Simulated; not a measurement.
Geometry optimisation, DFT LDA, scalar-relativistic, plane waves, PAW.

Input:

```yaml
crystal:
  lattice:
    - [5.79758, 0.0, 0.0]
    - [-2.89879, 5.020852, 0.0]
    - [0.0, 0.0, 17.25328]
  atoms:
    - { symbol: W, position: [0.0, 0.0, 0.05796] }
    - { symbol: C, position: [0.3333333, 0.1666667, 0.1401334] }
    - { symbol: W, position: [0.0, 0.0, 0.2223067] }
    - { symbol: C, position: [0.3333333, 0.1666667, 0.3044801] }
    - { symbol: W, position: [0.0, 0.5, 0.05796] }
    - { symbol: C, position: [0.3333333, 0.6666667, 0.1401334] }
    - { symbol: W, position: [0.0, 0.5, 0.2223067] }
    - { symbol: C, position: [0.3333333, 0.6666667, 0.3044801] }
    - { symbol: W, position: [0.5, 0.0, 0.05796] }
    - { symbol: C, position: [0.8333333, 0.1666667, 0.1401334] }
    - { symbol: W, position: [0.5, 0.0, 0.2223067] }
    - { symbol: C, position: [0.8333333, 0.1666667, 0.3044801] }
    - { symbol: W, position: [0.5, 0.5, 0.05796] }
    - { symbol: C, position: [0.8333333, 0.6666667, 0.1401334] }
    - { symbol: W, position: [0.5, 0.5, 0.2223067] }
    - { symbol: C, position: [0.8333333, 0.6666667, 0.3044801] }
    - { symbol: Si, position: [0.3044856, 0.6343208, 0.4603925] }
    - { symbol: F, position: [0.5671436, 0.6532121, 0.4302834] }
    - { symbol: F, position: [0.2856424, 0.8778922, 0.4302834] }
    - { symbol: F, position: [0.0609493, 0.371878, 0.4302834] }
    - { symbol: F, position: [0.3044856, 0.6343208, 0.55081] }
basis:
  ecutwfc: 420.0
kpoints:
  mp_grid: { grid: [4, 4, 1] }
hamiltonian:
  xc: lda
  pseudopotentials: { kind: paw, paw: { folder: soft_1 } }
scf:
  occupations: { method: fermi_dirac, width: 0.1 }
  lower_state_search: "off"
relax:
  f_tol: 0.03
  max_steps: 60
  adjacent_minimum: "off"
  constraints: [{ sites: [0, 4, 8, 12] }]
```

Command:

```bash
$ dft run input.yaml --threads 4 --pin off --max-ram 10240MiB --backend cpu --events-out ev --progress --plain --runs-dir out
```

Task: Where does it end, and by what steps?

Result: The forces met the threshold. The force dipped under the threshold on the way, but the program's further checks kept it going. Limits of this set-up: coarse k mesh, thin slab, slab without dipole correction, no dispersion correction for a molecule that may bind weakly, PAW files made for another functional, a typed lattice constant that wasn't relaxed here. After 13 steps the energy has fallen by 4.478 eV; F18 moved furthest, 0.80 Å.

```json
{"step": "0", "energy less start (eV)": "0.0000", "largest force component (eV/Å)": "5.320", "accepted": "yes"}
{"step": "1", "energy less start (eV)": "-3.8358", "largest force component (eV/Å)": "1.740", "accepted": "yes"}
{"step": "2", "energy less start (eV)": "-4.4281", "largest force component (eV/Å)": "0.224", "accepted": "yes"}
{"step": "3", "energy less start (eV)": "-4.4606", "largest force component (eV/Å)": "0.097", "accepted": "yes"}
{"step": "4", "energy less start (eV)": "-4.4626", "largest force component (eV/Å)": "0.131", "accepted": "yes"}
{"step": "5", "energy less start (eV)": "-4.4712", "largest force component (eV/Å)": "0.038", "accepted": "yes"}
{"step": "6", "energy less start (eV)": "-4.4737", "largest force component (eV/Å)": "0.027", "accepted": "yes"}
{"step": "7", "energy less start (eV)": "-4.4717", "largest force component (eV/Å)": "0.332", "accepted": "no"}
{"step": "8", "energy less start (eV)": "-4.4753", "largest force component (eV/Å)": "0.021", "accepted": "yes"}
{"step": "9", "energy less start (eV)": "-4.4763", "largest force component (eV/Å)": "0.096", "accepted": "yes"}
{"step": "10", "energy less start (eV)": "-4.4769", "largest force component (eV/Å)": "0.074", "accepted": "yes"}
{"step": "11", "energy less start (eV)": "-4.4777", "largest force component (eV/Å)": "0.041", "accepted": "yes"}
{"step": "12", "energy less start (eV)": "-4.4780", "largest force component (eV/Å)": "0.033", "accepted": "yes"}
{"step": "13", "energy less start (eV)": "-4.4781", "largest force component (eV/Å)": "0.021", "accepted": "yes"}
```

```xyz
21
Lattice="5.7976 0.0000 0.0000 -2.8988 5.0209 0.0000 0.0000 0.0000 17.2533" Properties=species:S:1:pos:R:3
W 0.000 0.000 1.000
C 1.449 0.837 2.294
W 0.000 0.000 3.819
C 1.449 0.837 4.904
W -1.449 2.510 1.000
C 0.000 3.347 2.294
W -1.448 2.511 3.817
C 0.000 3.347 4.908
W 2.899 0.000 1.000
C 4.348 0.837 2.294
W 2.899 -0.001 3.817
C 4.348 0.837 4.904
W 1.449 2.510 1.000
C 2.899 3.347 2.294
W 1.448 2.511 3.817
C 2.899 3.347 4.904
Si -0.002 3.345 7.988
F 1.294 4.065 7.506
F -1.273 4.108 7.506
F -0.026 1.863 7.504
F -0.002 3.342 9.550
```

Whether the end is a true minimum wasn't checked by a vibrational analysis.

Run time: 2.4 min on 4 threads of Arm Neoverse V1, with other jobs on the host, peak memory 1.4 GiB.
